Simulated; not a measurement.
## TaTi3: relaxation of cell and atoms with PBEsol

The system is TaTi3.

```
Ta Ti
1.0
     4.13305    0.00000    0.00000
     0.00000    4.13305    0.00000
     0.00000    0.00000    4.13305
Ta Ti
1 3
Cartesian
  0.0000 0.0000 0.0000
  2.0665 2.0665 0.0000
  2.0665 0.0000 2.0665
  0.0000 2.0665 2.0665
```

The cell comes from a database or a generator and needn't be the stable form of this composition.

| Property | Result |
| --- | --- |
| Program | unnamed code |
| Task | relaxation of cell and atoms |
| Functional | PBEsol |
| Potentials or basis | built-in PAW |
| Cutoff | 420 eV (not typed: the program's choice for these potentials) |
| k mesh | 7 × 7 × 7 |
| Occupations | fermi-dirac, width 0.05 eV |
| Spin | no spin polarisation |
| Target pressure | 2 GPa |
| Target pressure (GPa) | 2 |

The relaxed volume is 16.75 Å³/atom. The relaxed cell is a = 4.061 Å, b = 4.061 Å, c = 4.061 Å, α = 90.00°, β = 90.00°, γ = 90.00°. The space group after relaxing (to 0.05 Å) is Pm-3m (No. 221) and the energy change on relaxing (the enthalpy is what falls) is -8.9 meV/atom. The ionic steps are 4 and the pressure after relaxing is 2.0 GPa. The band gap on the k mesh is none (metal or under the smearing width).

The path:
| step | energy change (eV) | largest force (eV/Å) | volume (Å³) |
| --- | --- | --- | --- |
| 1 | 0.0000 | 0.0000 | 70.60 |
| 2 | -0.0396 | 0.0000 | 67.34 |
| 3 | -0.0361 | 0.0000 | 66.98 |
| 4 | -0.0357 | 0.0000 | 66.98 |

Final structure:
```yaml
crystal:
  lattice:
    - [4.06122, 0.00000, 0.00000]
    - [0.00000, 4.06122, 0.00000]
    - [0.00000, 0.00000, 4.06122]
  atoms:
    - { symbol: Ta, position: [0.00000, 0.00000, 0.00000] }
    - { symbol: Ti, position: [0.50000, 0.50000, 0.00000] }
    - { symbol: Ti, position: [0.50000, 0.00000, 0.50000] }
    - { symbol: Ti, position: [0.00000, 0.50000, 0.50000] }
```

Levels at points of the mesh, in eV from the Fermi level:
| k point | band 22 | band 23 | band 24 | band 25 | band 26 | band 27 |
| --- | --- | --- | --- | --- | --- | --- |
| (0.00, 0.00, 0.00) | -2.33 | -2.33 | 0.80 | 0.80 | 0.80 | 2.72 |

Run time: 4.9 s on 2 threads of Intel(R) Xeon(R) 6975P-C (Granite Rapids), with other jobs on the host, peak memory 0.44 GiB.

Caveat: the plane-wave basis is chosen anew once the cell has moved, so the energies of steps on either side of that aren't comparable; the PAW data sets come from PBE, with cores solved anew for the run's functional, which leaves a small shift of forces and pressure. Spin-orbit coupling is left out, which matters for the levels of Ta.
